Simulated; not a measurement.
# CH5BO2S2: one molecule under many settings

How do the results and run time of CH5BO2S2 respond when the settings are drawn wide?

Method: the settings change from run to run; program: unnamed code, Gaussian basis.

## (1) The relaxed structure

The geometry comes from an earlier relaxation with PBE0-D4 in a triple-zeta def2 set; it is a stationary point, not always the lowest conformer.

SMILES `CSSB(O)O`, 11 atoms, charge 0, spin multiplicity 1.

Atoms are counted from 1 here; the program's logs count them from 0.

Bond lengths: C1–S2 1.803 Å, C1–H7 1.092 Å, C1–H8 1.089 Å, C1–H9 1.089 Å, S2–S3 2.052 Å, S3–B4 1.847 Å, B4–O5 1.352 Å, B4–O6 1.356 Å, O5–H10 0.971 Å, O6–H11 0.962 Å. Angles: S2–C1–H7 106.1°, S2–C1–H8 110.4°, S2–C1–H9 111.1°, H7–C1–H8 109.3°, H7–C1–H9 109.5°, H8–C1–H9 110.3°, C1–S2–S3 102.3°, S2–S3–B4 100.5°, S3–B4–O5 122.5°, S3–B4–O6 115.4°, O5–B4–O6 122.1°, B4–O5–H10 110.4°, B4–O6–H11 112.2°.

## (2) B2PLYP/def2-TZVPP

Set apart from the defaults: unrestricted orbitals, coordinates scaled by 1.25.

Input file in.yaml:

```yaml
crystal:
  periodic: [false, false, false]
  atoms:
    - {symbol: C, position_ang: [0.274198, -1.332583, 2.293890]}
    - {symbol: S, position_ang: [1.859460, -0.623412, 0.857134]}
    - {symbol: S, position_ang: [0.823528, -1.190703, -1.420034]}
    - {symbol: B, position_ang: [-0.279985, 0.784468, -1.882177]}
    - {symbol: O, position_ang: [-0.202539, 2.128615, -0.859749]}
    - {symbol: O, position_ang: [-1.171728, 0.798209, -3.323218]}
    - {symbol: H, position_ang: [0.762087, -1.092481, 3.546505]}
    - {symbol: H, position_ang: [0.059619, -2.668332, 2.142104]}
    - {symbol: H, position_ang: [-0.887940, -0.644531, 2.118681]}
    - {symbol: H, position_ang: [0.536983, 1.906606, 0.076612]}
    - {symbol: H, position_ang: [-1.691932, 1.863019, -3.524123]}
basis:
  gaussian: {orbitals: def2-TZVPP}
magnetization: {spin_polarized: true, initial_magnetization: 0}
hamiltonian: {xc: {name: B2PLYP}}
output: {forces: true}
```

Started as:

```
dft run in.yaml --threads 4 --pin off --events-out ev --progress --plain --max-ram 10444MiB
```

The program printed, cut to the lines that bear on the results:

```text
Functional definition: B2PLYP
  name "B2PLYP"
  cite "Grimme, J. Chem. Phys. 124, 034108 (2006) doi:10.1063/1.2148954"
  cite "Becke, Phys. Rev. A 38, 3098 (1988) doi:10.1103/PhysRevA.38.3098"
  cite "Lee, Yang & Parr, Phys. Rev. B 37, 785 (1988) doi:10.1103/PhysRevB.37.785"
[...]
1661 factors; integrals over basis functions are off by at most 1.0e-3 eV
[...]
mean field -27534.31677531 eV, -1011.8674780624 hartree, gradient 1.9e-8 eV, S^2 0.004686; 7 other end points of the search recorded, 0 dependent functions left out
14 core orbitals not correlated: weight in the atoms' cores, before any rotation towards them, 1.000 or more for the frozen orbitals, at most 0.000 for the correlated occupied ones
reference -27534.31697907 eV, -1011.8674855505 hartree; 18, 18 occupied and 246, 246 virtual orbitals, 1661 factors
second order -40.12966437 eV of doubles, -0.00000000 eV of singles
[...]
Total energy: -27545.15198845 eV, -1012.2656648010 hartree
Atom 0 at     0.274198    -1.332583     2.293890 Å, force    -1.232717    -0.603564     1.167661 eV/Å
Atom 1 at     1.859460    -0.623412     0.857134 Å, force    -4.473384    -1.838956    -2.650144 eV/Å
Atom 2 at     0.823528    -1.190703    -1.420034 Å, force     0.297875     3.961405     3.944175 eV/Å
Atom 3 at    -0.279985     0.784468    -1.882177 Å, force    -0.957395     2.173983    -0.171029 eV/Å
Atom 4 at    -0.202539     2.128615    -0.859749 Å, force     2.685778    -5.236437     0.393512 eV/Å
Atom 5 at    -1.171728     0.798209    -3.323218 Å, force     0.777326     4.305702     3.876885 eV/Å
Atom 6 at     0.762087    -1.092481     3.546505 Å, force    -1.432973    -0.705592    -4.315785 eV/Å
Atom 7 at     0.059619    -2.668332     2.142104 Å, force     0.859343     4.587782     0.352454 eV/Å
Atom 8 at    -0.887940    -0.644531     2.118681 Å, force     4.065481    -2.258586     0.433026 eV/Å
Atom 9 at     0.536983     1.906606     0.076612 Å, force    -3.252486     0.372300    -4.477027 eV/Å
Atom 10 at    -1.691932     1.863019    -3.524123 Å, force     2.663152    -4.758038     1.446272 eV/Å
Dipole moment:    -0.184514     0.099141     0.496958 e Å
```

Run time: 1.9 min. Hardware: 4 threads of Arm Neoverse V1, shared host; peak memory 1.5 GiB.

Largest force 5.898 eV/Å, dipole 2.59 D, ⟨S²⟩ 0.005.

## (3) r2SCAN/pcseg-2

This run has finite nuclei, rVV10 dispersion.

Input file in.yaml:

```yaml
crystal:
  periodic: [false, false, false]
  atoms:
    - {symbol: C, position_ang: [0.219358, -1.066066, 1.835112]}
    - {symbol: S, position_ang: [1.487568, -0.498729, 0.685707]}
    - {symbol: S, position_ang: [0.658822, -0.952563, -1.136027]}
    - {symbol: B, position_ang: [-0.223988, 0.627574, -1.505742]}
    - {symbol: O, position_ang: [-0.162032, 1.702892, -0.687799]}
    - {symbol: O, position_ang: [-0.937382, 0.638567, -2.658575]}
    - {symbol: H, position_ang: [0.609669, -0.873985, 2.837204]}
    - {symbol: H, position_ang: [0.047695, -2.134665, 1.713683]}
    - {symbol: H, position_ang: [-0.710352, -0.515625, 1.694945]}
    - {symbol: H, position_ang: [0.429586, 1.525284, 0.061290]}
    - {symbol: H, position_ang: [-1.353546, 1.490415, -2.819298]}
basis:
  gaussian: {orbitals: pcseg-2, nuclear_model: gaussian}
hamiltonian: {xc: {name: r2SCAN}, dispersion: rvv10}
```

The command is unchanged.

The program printed, cut to the lines that bear on the results:

```text
Functional definition: r2SCAN+rVV10
  name "r2SCAN+rVV10"
  cite "Furness, Kaplan, Ning, Perdew & Sun, J. Phys. Chem. Lett. 11, 8208 (2020) doi:10.1021/acs.jpclett.0c02405"
  cite "Furness, Kaplan, Ning, Perdew & Sun, J. Phys. Chem. Lett. 11, 9248 (2020) doi:10.1021/acs.jpclett.0c03077"
  cite "Vydrov & Van Voorhis, J. Chem. Phys. 133, 244103 (2010) doi:10.1063/1.3521275"
  cite "Sabatini, Gorni & de Gironcoli, Phys. Rev. B 87, 041108(R) (2013) doi:10.1103/PhysRevB.87.041108"
  cite "Ning et al., Phys. Rev. B 106, 075422 (2022) doi:10.1103/PhysRevB.106.075422"
  parent "r2scan"
[...]
1406 factors; their error is unknown
[...]
mean field -27559.94492618 eV, -1012.8092952354 hartree, gradient 2.7e-5 eV, S^2 0.000000; 0 other end points of the search recorded, 0 dependent functions left out
reference -27559.94494079 eV, -1012.8092957724 hartree; 32, 32 occupied and 226, 226 virtual orbitals, 1406 factors
Total energy: -27559.94494079 eV, -1012.8092957724 hartree
```

Run time: 8 s. Hardware: 4 threads of Arm Neoverse V1, shared host.

## (4) r2SCAN/def2-TZVPD

This run has charge +1, multiplicity 2, finite nuclei, a point charge of -1.00 e beside it, high accuracy.

Changes to in.yaml since step 3:

```diff
@@ -15,3 +15,6 @@
 basis:
-  gaussian: {orbitals: pcseg-2, nuclear_model: gaussian}
-hamiltonian: {xc: {name: r2SCAN}, dispersion: rvv10}
+  gaussian: {orbitals: def2-TZVPD, nuclear_model: gaussian, point_charges: [{charge: -1.00, position_ang: [6.451, -0.824, -0.097]}]}
+total_charge: 1
+magnetization: {spin_polarized: true, initial_magnetization: 1}
+hamiltonian: {xc: {name: r2SCAN}}
+accuracy: high
```

Same command.

The program printed, cut to the lines that bear on the results:

```text
Functional definition: r2SCAN
  name "r2SCAN"
  cite "Furness, Kaplan, Ning, Perdew & Sun, J. Phys. Chem. Lett. 11, 8208 (2020) doi:10.1021/acs.jpclett.0c02405"
  cite "Furness, Kaplan, Ning, Perdew & Sun, J. Phys. Chem. Lett. 11, 9248 (2020) doi:10.1021/acs.jpclett.0c03077"
  parent r2scan
[...]
4750 factors; integrals over basis functions are off by at most 5.1e-9 eV
[...]
mean field -27555.66640577 eV, -1012.6520625106 hartree, gradient 5.8e-8 eV, S^2 0.756980; 4 other end points of the search recorded, 0 dependent functions left out
reference -27555.66641302 eV, -1012.6520627768 hartree; 32, 31 occupied and 259, 260 virtual orbitals, 4750 factors
Total energy: -27555.66641302 eV, -1012.6520627768 hartree
```

Wall time 66 s (4 threads of Arm Neoverse V1, shared host); peak memory 2.9 GiB.

⟨S²⟩ 0.757.

## (5) wPBEh/def2-mTZVP

Options: density fitting with def2-universal-jkfit, relativity set to scalar.

Changes to in.yaml since step 4:

```diff
@@ -15,6 +15,4 @@
 basis:
-  gaussian: {orbitals: def2-TZVPD, nuclear_model: gaussian, point_charges: [{charge: -1.00, position_ang: [6.451, -0.824, -0.097]}]}
-total_charge: 1
-magnetization: {spin_polarized: true, initial_magnetization: 1}
-hamiltonian: {xc: {name: r2SCAN}}
-accuracy: high
+  gaussian: {orbitals: def2-mTZVP, fitting: {mean_field: def2-universal-jkfit}}
+hamiltonian: {xc: {name: wPBEh}, pseudopotentials: {relativity: scalar}}
+output: {forces: true}
```

The command is unchanged.

The program printed, cut to the lines that bear on the results:

```text
Functional definition: wPBEh
  name "wPBEh"
  cite "Heyd, Scuseria & Ernzerhof, J. Chem. Phys. 118, 8207 (2003) doi:10.1063/1.1564060"
  cite "Krukau, Vydrov, Izmaylov & Scuseria, J. Chem. Phys. 125, 224106 (2006) doi:10.1063/1.2404663"
  cite "Heyd & Scuseria, J. Chem. Phys. 120, 7274 (2004) doi:10.1063/1.1668634"
  cite "Ernzerhof & Perdew, J. Chem. Phys. 109, 3313 (1998) doi:10.1063/1.476928"
  cite "Perdew, Burke & Ernzerhof, Phys. Rev. Lett. 77, 3865 (1996) doi:10.1103/PhysRevLett.77.3865"
  parent pbe
[...]
650 factors; integrals over basis functions are off by at most 8.8e-1 eV
650 factors; integrals over basis functions are off by at most 1.8e-7 eV
[...]
mean field -27608.97161223 eV, -1014.6109927165 hartree, gradient 6.6e-5 eV, S^2 0.000000; 0 other end points of the search recorded, 0 dependent functions left out
[...]
Atom 1 at     1.487568    -0.498729     0.685707 Å, force     0.482004     0.218245     0.290147 eV/Å
Atom 2 at     0.658822    -0.952563    -1.136027 Å, force    -0.179025    -0.226907    -0.490112 eV/Å
Atom 3 at    -0.223988     0.627574    -1.505742 Å, force    -0.044102     0.028836    -0.050803 eV/Å
Atom 4 at    -0.162032     1.702892    -0.687799 Å, force    -0.057202     0.025531    -0.050892 eV/Å
Atom 5 at    -0.937382     0.638567    -2.658575 Å, force     0.047123    -0.131019     0.001905 eV/Å
Atom 6 at     0.609669    -0.873985     2.837204 Å, force    -0.050489    -0.025375    -0.011967 eV/Å
Atom 7 at     0.047695    -2.134665     1.713683 Å, force    -0.032432     0.032386     0.028409 eV/Å
Atom 8 at    -0.710352    -0.515625     1.694945 Å, force    -0.006608    -0.047530     0.041493 eV/Å
Atom 9 at     0.429586     1.525284     0.061290 Å, force     0.077083     0.057314     0.115688 eV/Å
Atom 10 at    -1.353546     1.490415    -2.819298 Å, force    -0.078225     0.143301    -0.045084 eV/Å
Dipole moment:    -0.209831     0.150807     0.420408 e Å
```

Wall time 2.5 s (4 threads of Arm Neoverse V1, shared host).

Largest force 0.603 eV/Å, dipole 2.37 D.

## (6) wB97X/aug-pcseg-2

This run has the search for lower states set to light.

Changes to in.yaml since step 5:

```diff
@@ -15,4 +15,5 @@
 basis:
-  gaussian: {orbitals: def2-mTZVP, fitting: {mean_field: def2-universal-jkfit}}
-hamiltonian: {xc: {name: wPBEh}, pseudopotentials: {relativity: scalar}}
+  gaussian: {orbitals: aug-pcseg-2}
+hamiltonian: {xc: {name: wB97X}}
+scf: {lower_state_search: light}
 output: {forces: true}
```

Launched as before.

The program printed, cut to the lines that bear on the results:

```text
Functional definition: wB97X
  name "wB97X"
  cite "Chai & Head-Gordon, J. Chem. Phys. 128, 084106 (2008) doi:10.1063/1.2834918"
  cite "Becke, J. Chem. Phys. 107, 8554 (1997) doi:10.1063/1.475007"
[...]
  # The coefficients of nought are those of the uniform gas.
[...]
      + exact_x_lr(omega)
[...]
      + integral(e_c_pw_opposite_spin*poly(b97_u_opposite, 1, cos1, cos2, cos3, cos4))
1751 factors; their error is unknown
718 factors; integrals over basis functions are off by at most 2.4e-5 eV
[...]
mean field -27565.61734559 eV, -1013.0177528038 hartree, gradient 9.0e-5 eV, S^2 0.000000; 0 other end points of the search recorded, 0 dependent functions left out
[...]
reference -27565.61727958 eV, -1013.0177503780 hartree; 32, 32 occupied and 367, 367 virtual orbitals, 1751 factors
Total energy: -27565.61727958 eV, -1013.0177503780 hartree
[...]
Atom 1 at     1.487568    -0.498729     0.685707 Å, force     0.003453    -0.082624    -0.023569 eV/Å
Atom 2 at     0.658822    -0.952563    -1.136027 Å, force     0.031896     0.009715     0.087627 eV/Å
Atom 3 at    -0.223988     0.627574    -1.505742 Å, force     0.008384    -0.080123    -0.032880 eV/Å
Atom 4 at    -0.162032     1.702892    -0.687799 Å, force     0.170379    -0.033206     0.223786 eV/Å
Atom 5 at    -0.937382     0.638567    -2.658575 Å, force    -0.123087     0.215307    -0.073214 eV/Å
Atom 6 at     0.609669    -0.873985     2.837204 Å, force    -0.050031    -0.021910    -0.082237 eV/Å
Atom 7 at     0.047695    -2.134665     1.713683 Å, force     0.007256     0.082607     0.008058 eV/Å
Atom 8 at    -0.710352    -0.515625     1.694945 Å, force     0.056581    -0.041376     0.013357 eV/Å
Atom 9 at     0.429586     1.525284     0.061290 Å, force    -0.169922     0.143555    -0.168983 eV/Å
Atom 10 at    -1.353546     1.490415    -2.819298 Å, force     0.064308    -0.174870     0.000918 eV/Å
Dipole moment:    -0.196084     0.133901     0.407811 e Å
```

Run time: 31 s. Hardware: 4 threads of Arm Neoverse V1, shared host; peak memory 2.5 GiB.

Largest force 0.283 eV/Å, dipole 2.27 D.

## (7) PBE-QIDH/def2-SVPD

Options: charge -1, multiplicity 2, relativity set to none.

Changes to in.yaml since step 6:

```diff
@@ -15,5 +15,6 @@
 basis:
-  gaussian: {orbitals: aug-pcseg-2}
-hamiltonian: {xc: {name: wB97X}}
-scf: {lower_state_search: light}
+  gaussian: {orbitals: def2-SVPD}
+total_charge: -1
+magnetization: {spin_polarized: true, initial_magnetization: 1}
+hamiltonian: {xc: {name: PBE-QIDH}, pseudopotentials: {relativity: none}}
 output: {forces: true}
```

The command is unchanged.

The program printed, cut to the lines that bear on the results:

```text
Functional definition: PBE-QIDH
  name "PBE-QIDH"
  cite "Brémond, Sancho-García, Pérez-Jiménez & Adamo, J. Chem. Phys. 141, 031101 (2014) doi:10.1063/1.4890314"
  cite "Perdew, Burke & Ernzerhof, Phys. Rev. Lett. 77, 3865 (1996) doi:10.1103/PhysRevLett.77.3865"
[...]
1728 factors; integrals over basis functions are off by at most 1.2e-3 eV
[...]
mean field -27521.18393190 eV, -1011.3848549690 hartree, gradient 9.4e-6 eV, S^2 0.756668; 6 other end points of the search recorded, 0 dependent functions left out
14 core orbitals not correlated: weight in the atoms' cores, before any rotation towards them, 1.000 or more for the frozen orbitals, at most 0.000 for the correlated occupied ones
reference -27521.18394915 eV, -1011.3848556027 hartree; 19, 18 occupied and 147, 148 virtual orbitals, 1728 factors
second order -28.92173158 eV of doubles, -0.00000000 eV of singles
[...]
Atom 1 at     1.487568    -0.498729     0.685707 Å, force     2.532777     1.602632     4.227693 eV/Å
Atom 2 at     0.658822    -0.952563    -1.136027 Å, force    -2.353821    -0.856547    -4.205196 eV/Å
Atom 3 at    -0.223988     0.627574    -1.505742 Å, force     0.758640    -1.450988     0.357060 eV/Å
Atom 4 at    -0.162032     1.702892    -0.687799 Å, force    -0.130630     0.560414     0.098422 eV/Å
Atom 5 at    -0.937382     0.638567    -2.658575 Å, force    -0.544340     0.552627    -0.569285 eV/Å
Atom 6 at     0.609669    -0.873985     2.837204 Å, force    -0.170006    -0.072208     0.028555 eV/Å
Atom 7 at     0.047695    -2.134665     1.713683 Å, force    -0.121879    -0.279418    -0.094139 eV/Å
Atom 8 at    -0.710352    -0.515625     1.694945 Å, force    -0.271997     0.084031    -0.064146 eV/Å
Atom 9 at     0.429586     1.525284     0.061290 Å, force     0.053175    -0.254312    -0.004780 eV/Å
Atom 10 at    -1.353546     1.490415    -2.819298 Å, force     0.024810     0.012995     0.041905 eV/Å
Dipole moment:    -0.780245     0.407099    -0.082109 e Å
```

Wall time 42 s (4 threads of Arm Neoverse V1, shared host); peak memory 1.1 GiB.

Largest force 5.182 eV/Å, ⟨S²⟩ 0.757.

## (8) HF/pcseg-2

This run has atoms shaken by 0.03 Å.

Input file in.yaml:

```yaml
crystal:
  periodic: [false, false, false]
  atoms:
    - {symbol: C, position_ang: [0.131860, -1.054367, 1.853014]}
    - {symbol: S, position_ang: [1.477722, -0.506050, 0.672332]}
    - {symbol: S, position_ang: [0.636504, -0.934224, -1.121612]}
    - {symbol: B, position_ang: [-0.218369, 0.560328, -1.549789]}
    - {symbol: O, position_ang: [-0.119713, 1.691385, -0.657058]}
    - {symbol: O, position_ang: [-0.972086, 0.663728, -2.645219]}
    - {symbol: H, position_ang: [0.610157, -0.913661, 2.846725]}
    - {symbol: H, position_ang: [0.085365, -2.142184, 1.720322]}
    - {symbol: H, position_ang: [-0.710816, -0.546794, 1.737208]}
    - {symbol: H, position_ang: [0.430346, 1.505494, 0.023503]}
    - {symbol: H, position_ang: [-1.399322, 1.489475, -2.811703]}
basis:
  gaussian: {orbitals: pcseg-2}
hamiltonian: {xc: {name: HF}}
```

Same command.

The program printed:

```text
Functional definition: HF
  name "HF"
  cite "Fock, Z. Phys. 61, 126 (1930) doi:10.1007/BF01340294"
  parent pbe
  exchange = exact_x
  correlation = 0
1768 factors; their error is unknown
mean field evaluation 1: about -27490.4179 eV, gradient 5.2e1 eV
mean field evaluation 2: about -27494.2234 eV, gradient 3.1e1 eV
mean field evaluation 4: about -27495.8617 eV, gradient 8.9e-1 eV
mean field evaluation 8: about -27496.5949 eV, gradient 8.9e-2 eV
mean field -27496.59487448 eV, -1010.4812237757 hartree, gradient 2.8e-5 eV, S^2 0.000000; 0 other end points of the search recorded, 0 dependent functions left out
reference -27496.59487448 eV, -1010.4812237757 hartree; 32, 32 occupied and 226, 226 virtual orbitals, 1768 factors
Total energy: -27496.59487448 eV, -1010.4812237757 hartree
```

It took 1.7 s on 4 threads of Arm Neoverse V1, shared host.

## (9) B3LYP/x2c-TZVPPall

Options: the search for lower states set to light.

Input file in.yaml:

```yaml
crystal:
  periodic: [false, false, false]
  atoms:
    - {symbol: C, position_ang: [0.219358, -1.066066, 1.835112]}
    - {symbol: S, position_ang: [1.487568, -0.498729, 0.685707]}
    - {symbol: S, position_ang: [0.658822, -0.952563, -1.136027]}
    - {symbol: B, position_ang: [-0.223988, 0.627574, -1.505742]}
    - {symbol: O, position_ang: [-0.162032, 1.702892, -0.687799]}
    - {symbol: O, position_ang: [-0.937382, 0.638567, -2.658575]}
    - {symbol: H, position_ang: [0.609669, -0.873985, 2.837204]}
    - {symbol: H, position_ang: [0.047695, -2.134665, 1.713683]}
    - {symbol: H, position_ang: [-0.710352, -0.515625, 1.694945]}
    - {symbol: H, position_ang: [0.429586, 1.525284, 0.061290]}
    - {symbol: H, position_ang: [-1.353546, 1.490415, -2.819298]}
basis:
  gaussian: {orbitals: x2c-TZVPPall}
hamiltonian: {xc: {name: B3LYP}}
scf: {lower_state_search: light}
```

Same command.

The program printed, cut to the lines that bear on the results:

```text
Functional definition: B3LYP
  name "B3LYP"
  cite "Stephens, Devlin, Chabalowski & Frisch, J. Phys. Chem. 98, 11623 (1994) doi:10.1021/j100096a001"
  cite "Becke, Phys. Rev. A 38, 3098 (1988) doi:10.1103/PhysRevA.38.3098"
  cite "Lee, Yang & Parr, Phys. Rev. B 37, 785 (1988) doi:10.1103/PhysRevB.37.785"
  cite "Vosko, Wilk & Nusair, Can. J. Phys. 58, 1200 (1980) doi:10.1139/p80-159"
[...]
1555 factors; their error is unknown
[...]
mean field -27630.85014501 eV, -1015.4150139663 hartree, gradient 7.5e-5 eV, S^2 0.000000; 0 other end points of the search recorded, 0 dependent functions left out
reference -27630.85042783 eV, -1015.4150243597 hartree; 32, 32 occupied and 246, 246 virtual orbitals, 1555 factors
Total energy: -27630.85042783 eV, -1015.4150243597 hartree
Relativity: scalar
```

It took 4 s on 4 threads of Arm Neoverse V1, shared host; peak memory 0.64 GiB.

## (10) wB97/def2-mTZVPP

This run has the search for lower states set to full.

Changes to in.yaml since step 9:

```diff
@@ -15,4 +15,4 @@
 basis:
-  gaussian: {orbitals: x2c-TZVPPall}
-hamiltonian: {xc: {name: B3LYP}}
-scf: {lower_state_search: light}
+  gaussian: {orbitals: def2-mTZVPP}
+hamiltonian: {xc: {name: wB97}}
+scf: {lower_state_search: full}
```

The command is unchanged.

The program printed, cut to the lines that bear on the results:

```text
Functional definition: wB97
  name "wB97"
  cite "Chai & Head-Gordon, J. Chem. Phys. 128, 084106 (2008) doi:10.1063/1.2834918"
  cite "Becke, J. Chem. Phys. 107, 8554 (1997) doi:10.1063/1.475007"
[...]
  # The coefficients of nought are those of the uniform gas.
[...]
      + integral(e_c_pw_opposite_spin*poly(b97_u_opposite, 1, cos1, cos2, cos3, cos4))
1446 factors; their error is unknown
540 factors; integrals over basis functions are off by at most 1.9e-5 eV
[...]
mean field -27564.83063291 eV, -1012.9888416462 hartree, gradient 4.4e-5 eV, S^2 0.000000; 0 other end points of the search recorded, 0 dependent functions left out
reference -27564.83062271 eV, -1012.9888412715 hartree; 32, 32 occupied and 133, 133 virtual orbitals, 1446 factors
Total energy: -27564.83062271 eV, -1012.9888412715 hartree
```

Wall time 5.5 s (4 threads of Arm Neoverse V1, shared host).

## (11) All runs side by side

```csv
level,charge,multiplicity,geometry,functions,energy (eV),time
B2PLYP/def2-TZVPP,0,1,scaled,278,-27545.152,1.9 min
r2SCAN/pcseg-2,0,1,relaxed,258,-27559.945,8 s
r2SCAN/def2-TZVPD,1,2,"relaxed, point charge",291,-27555.666,66 s
wPBEh/def2-mTZVP,0,1,relaxed,145,-27608.972,2.5 s
wB97X/aug-pcseg-2,0,1,relaxed,399,-27565.617,31 s
PBE-QIDH/def2-SVPD,-1,2,relaxed,180,-27530.825,42 s
HF/pcseg-2,0,1,shaken,258,-27496.595,1.7 s
B3LYP/x2c-TZVPPall,0,1,relaxed,278,-27630.850,4 s
wB97/def2-mTZVPP,0,1,relaxed,165,-27564.831,5.5 s
```

## (12) Outcome

| quantity | value |
| --- | --- |
| runs | 9 |
| quickest | HF/pcseg-2, 1.7 s |
| slowest | B2PLYP/def2-TZVPP, 1.9 min |
| spread of total energies, same state and geometry | 70.9 eV |
| dipole, same state and geometry | 2.27 to 2.37 D |

In words: Run time spans a factor of 67, from HF/pcseg-2 to B2PLYP/def2-TZVPP. The jobs differ in tasks and options as well as level. Total energies at one charge and spin differ by 71 eV between levels, so only differences within one level mean anything. Some of these runs are scalar-relativistic and others not, which shifts the totals of all-electron atoms past neon by eV; core potentials, where a basis has them, take the core out of the total altogether. At the PBE0-D4/def2-TZVP geometry and in the same state, runs without warnings or point charges leave forces up to 0.60 eV/Å (wPBEh/def2-mTZVP), against 5.9 eV/Å where the atoms were moved.
